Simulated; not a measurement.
## Molecular dynamics of LiMgAlH6

Input:

```yaml
accuracy: low
crystal:
  lattice:
    - [8.080503, 0.0, 0.0]
    - [-4.040252, 6.997921, 0.0]
    - [0.0, 0.0, 4.417498]
  atoms:
    - { symbol: Li, position: [0.295807, 0.295807, 0.5] }
    - { symbol: Li, position: [0.0, 0.704193, 0.5] }
    - { symbol: Li, position: [0.704193, 0.0, 0.5] }
    - { symbol: Mg, position: [0.636723, 0.636723, 0.0] }
    - { symbol: Mg, position: [0.0, 0.363277, 0.0] }
    - { symbol: Mg, position: [0.363277, 0.0, 0.0] }
    - { symbol: Al, position: [0.0, 0.0, 0.0] }
    - { symbol: Al, position: [0.3333333, 0.6666667, 0.496848] }
    - { symbol: Al, position: [0.6666667, 0.3333333, 0.503152] }
    - { symbol: H, position: [0.209195, 0.094309, 0.779344] }
    - { symbol: H, position: [0.885114, 0.790805, 0.779344] }
    - { symbol: H, position: [0.905691, 0.114886, 0.779344] }
    - { symbol: H, position: [0.114886, 0.905691, 0.220656] }
    - { symbol: H, position: [0.790805, 0.885114, 0.220656] }
    - { symbol: H, position: [0.094309, 0.209195, 0.220656] }
    - { symbol: H, position: [0.873986, 0.455438, 0.729394] }
    - { symbol: H, position: [0.581452, 0.126014, 0.729394] }
    - { symbol: H, position: [0.544562, 0.418548, 0.729394] }
    - { symbol: H, position: [0.418548, 0.544562, 0.270606] }
    - { symbol: H, position: [0.126014, 0.581452, 0.270606] }
    - { symbol: H, position: [0.455438, 0.873986, 0.270606] }
    - { symbol: H, position: [0.541299, 0.763942, 0.723643] }
    - { symbol: H, position: [0.222643, 0.458701, 0.723643] }
    - { symbol: H, position: [0.236058, 0.777357, 0.723643] }
    - { symbol: H, position: [0.777357, 0.236058, 0.276357] }
    - { symbol: H, position: [0.458701, 0.222643, 0.276357] }
    - { symbol: H, position: [0.763942, 0.541299, 0.276357] }
basis:
  ecutwfc: 420.0
kpoints:
  mp_grid: { grid: [1, 1, 2] }
hamiltonian:
  xc: pbe
scf:
  occupations: { method: fermi_dirac, width: 0.05 }
  lower_state_search: "off"
md:
  timestep: 0.5
  n_steps: 380
  ensemble: nvt_langevin
  temperature: 700.0
  initial_velocities: maxwell_boltzmann
  seed: 240967
  friction: 0.02
```

Launched with:

```bash
$ dft run input.yaml --threads 1 --pin off --max-ram 3072MiB --backend cpu --events-out ev --progress --plain --runs-dir out
```

It starts from an unrelaxed structure (largest force component 0.12 eV/Å).

Output, in part (step lines):

```
md step     0: t =     0.00 fs  T =   674.1 K  F+E_penalty+E_count = -8288.21306640 eV  E_kin = 2.352532 eV  (7 SCF iters)
md step     1: t =     0.50 fs  T =   718.6 K  F+E_penalty+E_count = -8288.20975920 eV  E_kin = 2.508006 eV  (6 SCF iters)
md step     2: t =     1.00 fs  T =   710.5 K  F+E_penalty+E_count = -8288.17327073 eV  E_kin = 2.479621 eV  (6 SCF iters)
md step     3: t =     1.50 fs  T =   698.4 K  F+E_penalty+E_count = -8288.10459408 eV  E_kin = 2.437447 eV  (6 SCF iters)
md step     4: t =     2.00 fs  T =   668.1 K  F+E_penalty+E_count = -8288.00654939 eV  E_kin = 2.331603 eV  (6 SCF iters)
md step     5: t =     2.50 fs  T =   628.5 K  F+E_penalty+E_count = -8287.88497590 eV  E_kin = 2.193630 eV  (5 SCF iters)
md step     6: t =     3.00 fs  T =   585.4 K  F+E_penalty+E_count = -8287.75072929 eV  E_kin = 2.043034 eV  (5 SCF iters)
md step     7: t =     3.50 fs  T =   532.3 K  F+E_penalty+E_count = -8287.61087967 eV  E_kin = 1.857664 eV  (5 SCF iters)
[... lines left out ...]
md step   380: t =   190.00 fs  T =   799.2 K  F+E_penalty+E_count = -8286.46955855 eV  E_kin = 2.789073 eV  (6 SCF iters)
```

The steps, from the saved trajectory:

```
time (fs)  T (K)  potential energy less start (eV)
      0.0    674                             0.000
      6.0    363                             1.149
     12.0    433                             1.124
     18.0    444                             1.413
     24.0    465                             1.523
     30.0    381                             2.003
     36.0    492                             1.770
     42.0    549                             1.878
     48.0    573                             1.952
     54.0    596                             1.670
     60.0    546                             1.972
     66.0    579                             2.347
     72.0    692                             2.322
     78.0    661                             2.192
     84.0    651                             2.360
     90.0    759                             1.950
     96.0    681                             2.064
    102.0    619                             2.019
    108.0    634                             2.114
    114.0    703                             1.911
    120.0    567                             2.472
    126.0    644                             2.176
    132.0    702                             2.265
    138.0    666                             2.265
    144.0    640                             2.144
    150.0    526                             2.726
    156.0    807                             1.889
    162.0    744                             2.101
    168.0    668                             2.320
    174.0    640                             2.363
    180.0    695                             2.023
    186.0    649                             2.044
```

All steps were run. A run of 0.19 ps of so small a system gives no equilibrium averages. Limits of this set-up: coarse k mesh, low accuracy level.

Mean squared displacements from the first frame to the last, about the centre of mass: Li 0.05 Å², Mg 0.04 Å², Al 0.01 Å², H 0.07 Å².

Last frame:

```xyz
27
Lattice="8.0805 0.0000 0.0000 -4.0403 6.9979 0.0000 0.0000 0.0000 4.4175" Properties=species:S:1:pos:R:3
Li 1.043 1.849 2.250
Li -3.222 4.812 2.193
Li 5.774 -0.178 2.408
Mg 2.492 4.175 0.124
Mg -1.624 2.444 -0.077
Mg 2.703 0.118 0.011
Al -0.163 -0.173 0.004
Al -0.247 4.533 2.242
Al 3.903 2.241 2.321
H 0.952 0.579 3.510
H 3.520 5.316 3.322
H 6.599 0.659 3.742
H -2.779 6.150 0.809
H 2.866 5.865 1.069
H -0.255 1.431 1.095
H 5.059 3.299 3.168
H 3.991 0.513 3.256
H 2.669 2.445 3.521
H 1.054 3.696 0.960
H -1.359 3.717 1.237
H 0.024 5.883 1.017
H 1.082 5.103 3.298
H -0.387 3.038 3.160
H -1.446 5.447 3.078
H 5.198 1.758 1.378
H 2.663 1.330 1.542
H 3.643 3.564 1.287
```

Run time: 10 min on 1 thread of Arm Neoverse V1, with other jobs on the host, peak memory 0.45 GiB.
